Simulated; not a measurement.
# CH3BClFO: single points with varied inputs, part 2 of 2

Gaussian basis; the settings change from run to run. Earlier steps stand in the parts before.

## 7. LC-wPBE/x2c-TZVPPall

This run has multiplicity 3, atoms shaken by 0.08 Å, a point charge of 2.00 e beside it, high accuracy.

File in.yaml:

```yaml
crystal:
  periodic: [false, false, false]
  atoms:
    - {symbol: O, position_ang: [-0.952379, 0.293872, 1.516147]}
    - {symbol: B, position_ang: [0.229879, 0.201403, 0.764475]}
    - {symbol: C, position_ang: [0.470659, -0.253643, -0.850200]}
    - {symbol: F, position_ang: [-0.807675, -0.976446, -1.133153]}
    - {symbol: Cl, position_ang: [0.616905, 1.099199, -1.660630]}
    - {symbol: H, position_ang: [-1.653813, -0.105487, 0.778748]}
    - {symbol: H, position_ang: [1.244044, 0.602555, 1.319218]}
    - {symbol: H, position_ang: [1.102347, -0.938121, -1.014466]}
basis:
  gaussian: {orbitals: x2c-TZVPPall, point_charges: [{charge: 2.00, position_ang: [5.938, -0.036, 0.966]}]}
magnetization: {spin_polarized: true, initial_magnetization: 2}
hamiltonian: {xc: {name: LC-wPBE}}
accuracy: high
output: {forces: true}
```

Run with:

```
dft run in.yaml --threads 2 --pin off --events-out ev --progress --plain --max-ram 4352MiB
```

The log of the run, cut to the lines that bear on the results:

```text
Functional definition: LC-wPBE
  name "LC-wPBE"
  cite "Vydrov & Scuseria, J. Chem. Phys. 125, 234109 (2006) doi:10.1063/1.2409292"
  cite "Heyd & Scuseria, J. Chem. Phys. 120, 7274 (2004) doi:10.1063/1.1668634"
  cite "Ernzerhof & Perdew, J. Chem. Phys. 109, 3313 (1998) doi:10.1063/1.476928"
  cite "Perdew, Burke & Ernzerhof, Phys. Rev. Lett. 77, 3865 (1996) doi:10.1103/PhysRevLett.77.3865"
  parent pbe
[...]
3597 factors; integrals over basis functions are off by at most 1.1e-8 eV
635 factors; integrals over basis functions are off by at most 2.1e-9 eV
[...]
mean field -19081.52427206 eV, -701.2330830763 hartree, gradient 7.8e-8 eV, S^2 2.007773; 4 other end points of the search recorded, 0 dependent functions left out
[...]
reference -19081.52427206 eV, -701.2330830763 hartree; 25, 23 occupied and 183, 185 virtual orbitals, 3597 factors
Total energy: -19081.52427206 eV, -701.2330830763 hartree
Relativity: scalar
Atom 0 at    -0.952379     0.293872     1.516147 Å, force    -2.136342    -2.052462    -4.836583 eV/Å
Atom 1 at     0.229879     0.201403     0.764475 Å, force     0.166838    -0.080351     3.635263 eV/Å
Atom 2 at     0.470659    -0.253643    -0.850200 Å, force    -8.470647     0.814411     1.223489 eV/Å
Atom 3 at    -0.807675    -0.976446    -1.133153 Å, force     2.616361     1.927508     0.625440 eV/Å
Atom 4 at     0.616905     1.099199    -1.660630 Å, force     0.200118     3.003461    -2.538281 eV/Å
Atom 5 at    -1.653813    -0.105487     0.778748 Å, force     1.998276     1.629442     3.381148 eV/Å
Atom 6 at     1.244044     0.602555     1.319218 Å, force     0.314559    -0.122727    -0.967525 eV/Å
Atom 7 at     1.102347    -0.938121    -1.014466 Å, force     5.412692    -5.119134    -0.647053 eV/Å
Dipole moment:    -0.098516     0.078149    -0.922392 e Å
```

It took 38 s on 2 threads of Arm Neoverse V1, shared host; peak memory 1.4 GiB.

Largest force 8.597 eV/Å, dipole 4.47 D, ⟨S²⟩ 2.008.

## 8. RPA/6-31G*

This run has correlated electrons set to all.

File in.yaml:

```yaml
crystal:
  periodic: [false, false, false]
  atoms:
    - {symbol: O, position_ang: [-0.920467, 0.206011, 1.428410]}
    - {symbol: B, position_ang: [0.256749, 0.193466, 0.789064]}
    - {symbol: C, position_ang: [0.315473, -0.283739, -0.725278]}
    - {symbol: F, position_ang: [-0.879706, -0.834317, -1.125516]}
    - {symbol: Cl, position_ang: [0.613824, 1.204212, -1.667217]}
    - {symbol: H, position_ang: [-1.645531, -0.117720, 0.879977]}
    - {symbol: H, position_ang: [1.240987, 0.555630, 1.356953]}
    - {symbol: H, position_ang: [1.110773, -0.980643, -0.992191]}
basis:
  gaussian: {orbitals: "6-31G*"}
hamiltonian: {xc: {name: HF}}
correlation: {method: rpa, electrons: all}
```

The command is unchanged.

The log of the run:

```text
Functional definition: HF
  name "HF"
  cite "Fock, Z. Phys. 61, 126 (1930) doi:10.1007/BF01340294"
  parent pbe
  exchange = exact_x
  correlation = 0
800 factors; integrals over basis functions are off by at most 8.2e-4 eV
mean field evaluation 1: about -18993.5813 eV, gradient 3.7e1 eV
mean field evaluation 2: about -18993.6420 eV, gradient 3.8e1 eV
mean field evaluation 4: about -18996.6766 eV, gradient 3.3e0 eV
mean field evaluation 8: about -18996.7178 eV, gradient 2.2e-1 eV
mean field -18996.71804989 eV, -698.1165118954 hartree, gradient 9.1e-6 eV, S^2 0.000000; 0 other end points of the search recorded, 0 dependent functions left out
reference -18996.71804989 eV, -698.1165118954 hartree; 24, 24 occupied and 61, 61 virtual orbitals, 800 factors
Total energy: -19018.21148042 eV, -698.9063808986 hartree
```

Run time: 0.85 s. Hardware: 2 threads of Arm Neoverse V1, shared host.

## 9. CCSD/cc-pVDZ

This run has charge -1, multiplicity 2, atoms shaken by 0.15 Å, correlated electrons set to all, high accuracy.

File in.yaml:

```yaml
crystal:
  periodic: [false, false, false]
  atoms:
    - {symbol: O, position_ang: [-0.778894, 0.229360, 1.357172]}
    - {symbol: B, position_ang: [0.504610, 0.310661, 0.844008]}
    - {symbol: C, position_ang: [0.485919, -0.296028, -0.685844]}
    - {symbol: F, position_ang: [-0.560212, -0.641991, -1.207039]}
    - {symbol: Cl, position_ang: [0.675423, 1.123185, -1.595700]}
    - {symbol: H, position_ang: [-1.515092, -0.110582, 0.899694]}
    - {symbol: H, position_ang: [1.558891, 0.673343, 1.074017]}
    - {symbol: H, position_ang: [1.132800, -0.937242, -0.889580]}
basis:
  gaussian: {orbitals: cc-pVDZ}
total_charge: -1
magnetization: {spin_polarized: true, initial_magnetization: 1}
hamiltonian: {xc: {name: HF}}
correlation: {method: ccsd, electrons: all}
accuracy: high
```

Same command.

The log of the run, cut to the lines that bear on the results:

```text
Functional definition: HF
  name "HF"
  cite "Fock, Z. Phys. 61, 126 (1930) doi:10.1007/BF01340294"
  parent pbe
[...]
2064 factors; integrals over basis functions are off by at most 3.4e-9 eV
[...]
mean field -18992.75013099 eV, -697.9706935654 hartree, gradient 6.0e-8 eV, S^2 0.761180; 2 other end points of the search recorded, 0 dependent functions left out
determinant -18992.75013099 eV, -697.9706935654 hartree, with singles and doubles -19013.92528348 eV, -698.7488660664 hartree
determinant -18990.76641701 eV, -697.8977934215 hartree, with singles and doubles -19012.21754863 eV, -698.6861079683 hartree
determinant -18989.93702973 eV, -697.8673140011 hartree, with singles and doubles -19011.23384759 eV, -698.6499576219 hartree
reference -18992.75013099 eV, -697.9706935654 hartree; 25, 24 occupied and 64, 65 virtual orbitals, 2064 factors
second order -20.17800388 eV of doubles, -0.00000000 eV of singles
cycle   1  -21.17564573 eV  change   -4.9e-4 eV  update   2.0e-3
[...]
cycle  21  -21.17612960 eV  change    4.3e-9 eV  update   5.1e-9
Total energy: -19013.92626058 eV, -698.7489019744 hartree
```

Run time: 2.8 min. Hardware: 2 threads of Arm Neoverse V1, shared host; peak memory 1.9 GiB.

⟨S²⟩ 0.761, T1 0.010.

## 10. rPW86-PBE/aug-pcseg-2

Set apart from the defaults: atoms shaken by 0.15 Å, D3(BJ) with three-body dispersion.

File in.yaml:

```yaml
crystal:
  periodic: [false, false, false]
  atoms:
    - {symbol: O, position_ang: [-1.137409, 0.128318, 1.444489]}
    - {symbol: B, position_ang: [0.252732, 0.107328, 0.758966]}
    - {symbol: C, position_ang: [0.003001, -0.319541, -0.565856]}
    - {symbol: F, position_ang: [-0.897580, -0.839030, -0.923491]}
    - {symbol: Cl, position_ang: [0.650014, 1.377736, -1.322234]}
    - {symbol: H, position_ang: [-1.424831, -0.091071, 1.046077]}
    - {symbol: H, position_ang: [1.224044, 0.600630, 1.581287]}
    - {symbol: H, position_ang: [1.075208, -1.020192, -1.074644]}
basis:
  gaussian: {orbitals: aug-pcseg-2}
hamiltonian: {xc: {name: rPW86-PBE}, dispersion: d3bjatm}
output: {forces: true}
```

Launched as before.

The log of the run, cut to the lines that bear on the results:

```text
Functional definition: rPW86-PBE
  name "rPW86-PBE"
  cite "Murray, Lee & Langreth, J. Chem. Theory Comput. 5, 2754 (2009) doi:10.1021/ct900365q"
  cite "Perdew, Burke & Ernzerhof, Phys. Rev. Lett. 77, 3865 (1996) doi:10.1103/PhysRevLett.77.3865"
  parent pbe
[...]
1296 factors; their error is unknown
[...]
mean field -19055.85324432 eV, -700.2896902074 hartree, gradient 3.9e-5 eV, S^2 0.000000; 0 other end points of the search recorded, 0 dependent functions left out
[...]
reference -19055.85339524 eV, -700.2896957537 hartree; 24, 24 occupied and 279, 279 virtual orbitals, 1296 factors
Total energy: -19056.01007823 eV, -700.2954537474 hartree
Atom 0 at    -1.137409     0.128318     1.444489 Å, force    71.287173    51.077666    91.381350 eV/Å
Atom 1 at     0.252732     0.107328     0.758966 Å, force    -1.160043     3.484367     8.718790 eV/Å
Atom 2 at     0.003001    -0.319541    -0.565856 Å, force    20.740042     4.420713     0.370868 eV/Å
Atom 3 at    -0.897580    -0.839030    -0.923491 Å, force   -17.552885    -8.203199    -6.945877 eV/Å
Atom 4 at     0.650014     1.377736    -1.322234 Å, force    -0.761043     0.218520    -0.301472 eV/Å
Atom 5 at    -1.424831    -0.091071     1.046077 Å, force   -68.802294   -51.245565   -92.521978 eV/Å
Atom 6 at     1.224044     0.600630     1.581287 Å, force    -1.719969    -1.382755    -2.117436 eV/Å
Atom 7 at     1.075208    -1.020192    -1.074644 Å, force    -2.030981     1.630254     1.415755 eV/Å
Dipole moment:    -0.026773    -0.409439    -0.249842 e Å
```

Wall time 18 s (2 threads of Arm Neoverse V1, shared host); peak memory 0.5 GiB.

Largest force 126.654 eV/Å, dipole 2.31 D.

## 11. The runs in one table

```csv
level,charge,multiplicity,geometry,functions,energy (eV),time
PBE-QIDH/def2-TZVPP,0,1,shaken,208,-19036.543,42 s
BHLYP/6-31G,0,3,shaken,55,-19035.675,10 s
BLYP/def2-SVP,1,2,shaken,89,-19025.064,3.2 s
LC-wPBE/def2-mTZVP,0,1,relaxed,112,-19045.122,3 s
revPBE/def2-TZVPP,0,1,shaken,208,-19043.373,3.1 s
LC-wPBE/x2c-TZVPPall,0,3,"shaken, point charge",208,-19081.524,38 s
RPA/6-31G*,0,1,relaxed,85,-19018.211,0.85 s
CCSD/cc-pVDZ,-1,2,shaken,89,-19013.926,2.8 min
rPW86-PBE/aug-pcseg-2,0,1,shaken,303,-19056.010,18 s
```

## 12. Outcome

This closing draws on all 2 parts.

| quantity | value |
| --- | --- |
| runs | 9 |
| quickest | RPA/6-31G*, 0.85 s |
| slowest | CCSD/cc-pVDZ, 2.8 min |
| spread of total energies, same state and geometry | 26.9 eV |

In words: CCSD/cc-pVDZ took 194 times as long as RPA/6-31G*. The jobs differ in tasks and options as well as level. 
